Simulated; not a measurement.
# AlCo3: tests of the settings, part 2 of 2

The task, for AlCo3: test the k-point mesh shifted by half a step.

DFT PBEsol, scalar-relativistic, plane waves, PAW. Earlier steps stand in the parts before.

## (5) K-point mesh shifted by half a step set to 10×10×10

Contents of input.yaml:

```yaml
crystal:
  lattice:
    - [3.574948, 0.0, 0.0]
    - [0.0, 3.574948, 0.0]
    - [0.0, 0.0, 3.574948]
  atoms:
    - { symbol: Al, position: [0.0, 0.0, 0.0] }
    - { symbol: Co, position: [0.5, 0.5, 0.0], spin: 1.48 }
    - { symbol: Co, position: [0.5, 0.0, 0.5], spin: 1.48 }
    - { symbol: Co, position: [0.0, 0.5, 0.5], spin: 1.48 }
basis:
  ecutwfc: 420
kpoints:
  mp_grid: { grid: [10, 10, 10], shift: [0.5, 0.5, 0.5] }
hamiltonian:
  xc: pbesol
scf:
  occupations: { method: gaussian, width: 0.1 }
output:
  forces: true
  stress: true
  eigenvalues: true
  populations: true
magnetization:
  spin_polarized: true
```

On the command line:

```sh
$ dft run input.yaml --threads 1 --pin off --max-ram 2560MiB --backend cpu --events-out ev --progress --plain --runs-dir out
```

Log:

```text
Warning: RAYON_NUM_THREADS=1 ignored (pool sized by the plan → 1); use --threads N
Engine: dft, x86_64-unknown-linux-gnu
Pseudopotentials: kind: paw
Pseudopotential: Al, paw, valence charge 3, recommended cutoff 420 eV (normal), Al.paw
Pseudopotential: Co, paw, valence charge 17, recommended cutoff 420 eV (normal), Co.paw
Functional definition: PBEsol
  exchange = pbesol_x
  correlation = pbesol_c
Crystal: 4 atoms, lattice volume = 45.689 Å³
Basis set: ecut = 420 eV, 895 PW (Γ), exchange–correlation on 48×48×48 points (8 copies of the dense FFT grid, shifted against one another)
Bands: 36, of which v1, the nominal top of the filled ones, is band 27 counted from 1 (26 counted from 0)
Symmetry: 48 space group operations
Space group: Pm-3m (ITA 221), of the structure as read, at distance tolerance 3.6e-5 Å
Magnetic group: BNS 221.92 (UNI 1594), of the structure as read, at distance tolerance 3.6e-5 Å
k-points: 35 of 1000
Non-local potential: Al, projectors of the file, l = 0: 2, l = 1: 2, l = 2: 1
Non-local potential: Co, projectors of the file, l = 0: 3, l = 1: 2, l = 2: 3, l = 3: 1
PAW form: soft (Blöchl's): semilocal exchange-correlation on the pseudo side does not see the compensation charge
PAW frozen core: Al, regenerated for the run's functional, and the local potential with it (the file was generated under x = pbe(κ = 0.804, μ = 0.2195149727645171), c = pbe(β = 0.06672455060314922))
PAW frozen core: Co, regenerated for the run's functional, and the local potential with it (the file was generated under x = pbe(κ = 0.804, μ = 0.2195149727645171), c = pbe(β = 0.06672455060314922))
PAW one-centre angular grid: Al, 110 points (default); XC on 64 Gauss nodes
PAW one-centre angular grid: Co, 590 points (default); XC on 64 Gauss nodes
Initial density: superposition of atomic densities (chi_scale 0.1, normalization cell)
Starting moments: Σ|m| = 4.44 μB on 3 of 4 sites
Initial wavefunctions: pseudopotential atomic-orbital guess
Functional: x = pbesol(κ = 0.804, μ = 0.12345679012345678), c = pbesol(β = 0.046)
SCF iter   1: F=—  HF=-15803.403178 eV  |F-HF|=—  |Δ(HF+E_count)|=         —  Δρ=7.61e-2 (↑5.45e-2 ↓7.61e-2)  dr2=4.41e0  dr2_m=8.07e-2  M=4.047 μB ∫|m|=4.306 μB  β_m=0.30  ethr=3.10e-3  ⟨swp⟩=5.5  Hψ=8918  notcnv=0  defer=19
Mixer restart at iter 1: flushing history
preconditioner: auto → Kerker (q_TF=auto, 2.805 Å⁻¹)  [metal: Δε(μ)=0.012 eV  Ē_g=7.444 eV  σ=0.100 eV  W_gap=0.07  n_scr=18 (ndim 8)  ℏωp=30.1 eV  f_vac=0.000  D(μ)=6.23/eV (n_scr^D=80)]
spin=Collinear: Kerker preconditioning applied to the charge; magnetization (m = ρ↑ − ρ↓) channel mixes plain (no charge-response kernel on spin).
SCF iter   2: F=—  HF=-15801.759437 eV  |F-HF|=—  |Δ(HF+E_count)|=    1.64e0  Δρ=2.35e-2 (↑1.41e-2 ↓2.35e-2)  dr2=2.55e-1  dr2_m=1.00e-1  M=4.125 μB ∫|m|=4.408 μB  β_m=0.33  ethr=3.10e-3  ⟨swp⟩=2.1  Hψ=4418  notcnv=0  defer=175
SCF iter   3: F=—  HF=-15802.645546 eV  |F-HF|=—  |Δ(HF+E_count)|=   8.86e-1  Δρ=1.76e-2 (↑1.76e-2 ↓1.02e-2)  dr2=2.49e-1  dr2_m=3.97e-2  M=4.080 μB ∫|m|=4.380 μB  β_m=0.62  ethr=4.72e-4  ⟨swp⟩=2.0  Hψ=3040  notcnv=0  defer=175
SCF iter   4: F=—  HF=-15803.983945 eV  |F-HF|=—  |Δ(HF+E_count)|=    1.34e0  Δρ=1.75e-2 (↑1.60e-2 ↓1.75e-2)  dr2=4.72e-1  dr2_m=4.47e-3  M=3.932 μB ∫|m|=4.269 μB  β_m=0.69  ethr=4.62e-4  ⟨swp⟩=2.0  Hψ=3965  notcnv=0  defer=175
SCF iter   5: F=—  HF=-15804.212308 eV  |F-HF|=—  |Δ(HF+E_count)|=   2.28e-1  Δρ=9.74e-3 (↑3.67e-3 ↓9.74e-3)  dr2=4.08e-2  dr2_m=5.53e-3  M=3.877 μB ∫|m|=4.216 μB  β_m=0.79  ethr=4.62e-4  ⟨swp⟩=2.2  Hψ=4493  notcnv=0  defer=173
SCF iter   6: F=—  HF=-15804.193273 eV  |F-HF|=—  |Δ(HF+E_count)|=         —  Δρ=7.55e-3 (↑5.79e-3 ↓7.55e-3)  dr2=4.56e-2  dr2_m=4.31e-4  M=3.846 μB ∫|m|=4.196 μB  β_m=0.79  ethr=7.56e-5  ⟨swp⟩=2.0  Hψ=4031  notcnv=0  defer=174
Mixer restart at iter 6: flushing history
SCF iter   7: F=—  HF=-15804.207414 eV  |F-HF|=—  |Δ(HF+E_count)|=   1.41e-2  Δρ=4.93e-3 (↑4.93e-3 ↓2.79e-3)  dr2=9.30e-3  dr2_m=5.71e-4  M=3.858 μB ∫|m|=4.210 μB  β_m=0.68  ethr=7.56e-5  ⟨swp⟩=2.3  Hψ=5206  notcnv=0  defer=174
SCF iter   8: F=—  HF=-15804.199548 eV  |F-HF|=—  |Δ(HF+E_count)|=   7.87e-3  Δρ=2.60e-3 (↑1.41e-3 ↓2.60e-3)  dr2=5.43e-3  dr2_m=1.74e-4  M=3.864 μB ∫|m|=4.214 μB  β_m=0.70  ethr=1.72e-5  ⟨swp⟩=2.0  Hψ=4965  notcnv=0  defer=174
SCF iter   9: F=—  HF=-15804.199050 eV  |F-HF|=—  |Δ(HF+E_count)|=   4.98e-4  Δρ=3.19e-4 (↑1.87e-4 ↓3.19e-4)  dr2=1.22e-4  dr2_m=5.06e-6  M=3.863 μB ∫|m|=4.214 μB  β_m=0.83  ethr=1.00e-5  ⟨swp⟩=2.0  Hψ=3144  notcnv=0  defer=173
SCF iter  10: F=—  HF=-15804.199059 eV  |F-HF|=—  |Δ(HF+E_count)|=   8.94e-6  Δρ=2.72e-4 (↑1.13e-4 ↓2.72e-4)  dr2=6.50e-5  dr2_m=4.00e-6  M=3.863 μB ∫|m|=4.214 μB  β_m=0.82  ethr=2.27e-7  ⟨swp⟩=1.4  Hψ=2697  notcnv=0  defer=173
SCF iter  11: F=—  HF=-15804.199044 eV  |F-HF|=—  |Δ(HF+E_count)|=   1.45e-5  Δρ=1.05e-4 (↑4.49e-5 ↓1.05e-4)  dr2=8.54e-6  dr2_m=4.88e-7  M=3.863 μB ∫|m|=4.214 μB  β_m=0.91  ethr=1.20e-7  ⟨swp⟩=2.3  Hψ=3429  notcnv=0  defer=173
SCF iter  12: F=—  HF=-15804.199043 eV  |F-HF|=—  |Δ(HF+E_count)|=   1.05e-6  Δρ=1.14e-5 (↑4.66e-6 ↓1.14e-5)  dr2=1.01e-7  dr2_m=9.43e-9  M=3.863 μB ∫|m|=4.214 μB  β_m=0.96  ethr=1.58e-8  ⟨swp⟩=2.1  Hψ=3187  notcnv=0  defer=173
SCF iter  13: F=-15804.199043 eV  HF=-15804.199043 eV  |F-HF|=1.60e-8  |Δ(HF+E_count)|=   1.52e-8  Δρ=7.29e-6 (↑2.33e-6 ↓7.29e-6)  dr2=1.90e-8  dr2_m=3.86e-9  M=3.863 μB ∫|m|=4.214 μB  ethr=1.85e-10  ⟨swp⟩=7.2  Hψ=10594  notcnv=0
SCF 1 converged in 13 iterations: F = -15804.199043 eV  dr2 = 1.90e-8
SCF converged after 13 iterations
Magnetization: 3.8626 μB (28.9313 up, 25.0687 down)
Absolute magnetization: 4.2138 μB (∫|ρ↑−ρ↓|, with the PAW one-centre terms)
Spin contamination: 0.0586 ħ² per cell (⟨S²⟩ above its minimum at these occupations)
Per-site moments (μB) at R_I (Å): [(-0.05979105490226812, 1.0427463639405803), (1.3420824235738693, 1.0427463639405803), (1.34208242357387, 1.0427463639405803), (1.342082423573871, 1.0427463639405803)]
Free energy (F): -15804.199043 eV
Harris-Foulkes:  -15804.199043 eV  (|F-HF|=1.60e-8)
Internal energy: -15804.165117 eV  (E = F + TS)
E sigma→0 (E₀):  -15804.182080 eV
Entropy (-TS):   -0.033926 eV (-8.482 meV/atom)
Fermi energy:    15.899252 eV
--- Per-component energies (eV) ---
  E_band       = -828.603510
  E_kinetic    = 1388.631849
  E_local      = -10027.801185  (includes V_loc(G=0)·N_el)
  E_nonlocal   = 1380.219458
  E_hartree    = 4271.592736
  E_xc         = -513.715969
  E_vxc        = -644.047919  (∫ρ·V_xc dr)
  E_paw        = -4904.736027  (= ΣΔE_a)
  E_vpaw       = -1468.806526  (= ΣTr[D̂ρ^β])
  E_aug_tail   = 0.000166  (compensation charges beyond the density's cutoff)
  E_ewald      = -7398.940542
  E_core_change = 0.584397  (= ΣΔE_core)
  E_smearing   = -0.033926  (= −TS)
  E_closure    = -0.000000  (closes the sum)
  Σ components = -15804.199043   (vs F -15804.199043, Δ=0.00e0)
--- Forces (eV/Å), atoms counted from 1 ---
  atom   1  Al     0.00000000    -0.00000000     0.00000000
  atom   2  Co     0.00000000    -0.00000000     0.00000000
  atom   3  Co     0.00000000    -0.00000000     0.00000000
  atom   4  Co     0.00000000     0.00000000     0.00000000
  max |Σ_I F_I| component: 3.85e-28 eV/Å
--- Stress (GPa, compression-positive) ---
       -7.432636       0.000000       0.000000
        0.000000      -7.432636       0.000000
        0.000000      -0.000000      -7.432636
  P = ⅓ Tr σ = -7.4326 GPa (-74.326 kbar)
--- Band table (eV; the first three rows and the last of 70) ---
  k-point 0 ↑: bands = ["-79.4569", "-79.4131", "-79.4131", "-42.9957", "-42.9904", "-42.9904", "-42.7683", "-42.7683", "-42.7652", "-42.7561", "-42.7524", "-42.7524", "5.9588", "10.8954", "11.8356", "11.8356", "12.1720", "12.2051", "12.2051", "14.1385", "14.2429", "14.2429", "14.8058", "14.8058", "15.4238", "15.4585", "15.4585", "15.6880", "16.6255", "16.8193", "16.8193", "22.7301", "22.7301", "23.2826", "27.1465", "27.5903"]
  k-point 1 ↑: bands = ["-79.4550", "-79.4150", "-79.4131", "-42.9959", "-42.9870", "-42.9808", "-42.7727", "-42.7713", "-42.7635", "-42.7623", "-42.7538", "-42.7536", "6.2017", "10.9812", "11.7064", "11.9925", "12.1932", "12.2527", "12.2873", "13.9576", "14.1083", "14.2464", "14.6772", "14.8067", "15.0067", "15.1222", "15.3381", "15.6712", "15.9302", "17.3984", "17.4512", "22.7059", "23.0861", "24.3081", "26.0121", "26.2920"]
  k-point 2 ↑: bands = ["-79.4514", "-79.4185", "-79.4131", "-42.9924", "-42.9811", "-42.9678", "-42.7812", "-42.7786", "-42.7666", "-42.7624", "-42.7575", "-42.7552", "6.6779", "10.9550", "11.5123", "12.2599", "12.2707", "12.3492", "12.4054", "13.7492", "13.8895", "14.1644", "14.3577", "14.5766", "14.7762", "14.8163", "15.1712", "15.1778", "15.6668", "18.2980", "18.3238", "22.6406", "23.2651", "24.5312", "24.7930", "25.8982"]
  k-point 34 ↓: bands = ["-77.8535", "-77.8523", "-77.8523", "-41.4475", "-41.3948", "-41.3943", "-41.3943", "-41.2285", "-41.2285", "-41.2278", "-41.2015", "-41.2015", "10.2694", "12.0730", "12.3151", "12.3151", "13.7322", "13.7322", "13.7819", "14.7122", "14.7122", "14.7601", "15.2309", "15.6152", "15.6152", "15.8840", "15.8840", "15.8854", "16.9120", "16.9560", "16.9560", "20.1573", "20.9144", "20.9144", "21.2953", "32.7512"]
--- Löwdin populations: 4 sites ---
  site symbol       q [e]    m [muB]
     0     Al      3.5911    -0.1274
     1     Co     16.6163     1.3460
     2     Co     16.6163     1.3460
     3     Co     16.6163     1.3460
  spilling = 0.010371 (of n_electrons = 54.000000)
```

Run time: 23 s. Hardware: 1 thread of Intel Xeon at 2.50GHz (Skylake/Cascade Lake), shared host; peak memory 0.45 GiB.

Read-out: -3951.0455 eV/atom at zero smearing, pressure -7.43 GPa and no gap on the mesh. Site moments in spheres: Al -0.06, Co +1.34 (×3) μB; cell moment 3.86 μB.

## (6) What the k-point mesh shifted by half a step changes

Energies are per atom, extrapolated to zero smearing, and count from the base run (12×12×12 mesh through Γ, Gaussian smearing of 0.1 eV). Pressure is positive in compression.

```csv
shifted mesh,ΔE (meV/atom),pressure (GPa),cell moment (μB),irreducible points,SCF cycles,CPU time
6×6×6,-2.06,-7.19,3.98,10,14,9.3 s
8×8×8,-0.13,-7.41,3.88,20,13,16 s
10×10×10,0.34,-7.43,3.86,35,13,23 s
```

The times were taken beside other jobs on the same host; read them as orders of magnitude.

## (7) What came out

What follows sums up all 2 parts.

| quantity | value |
| --- | --- |
| largest energy shift, k-point mesh shifted by half a step | -2.06 meV/atom at 6×6×6 |

**Reading.** The densest shifted mesh lands 0.34 meV/atom from the base run. The cell's moment varies from 3.86 to 3.98 μB over the series.
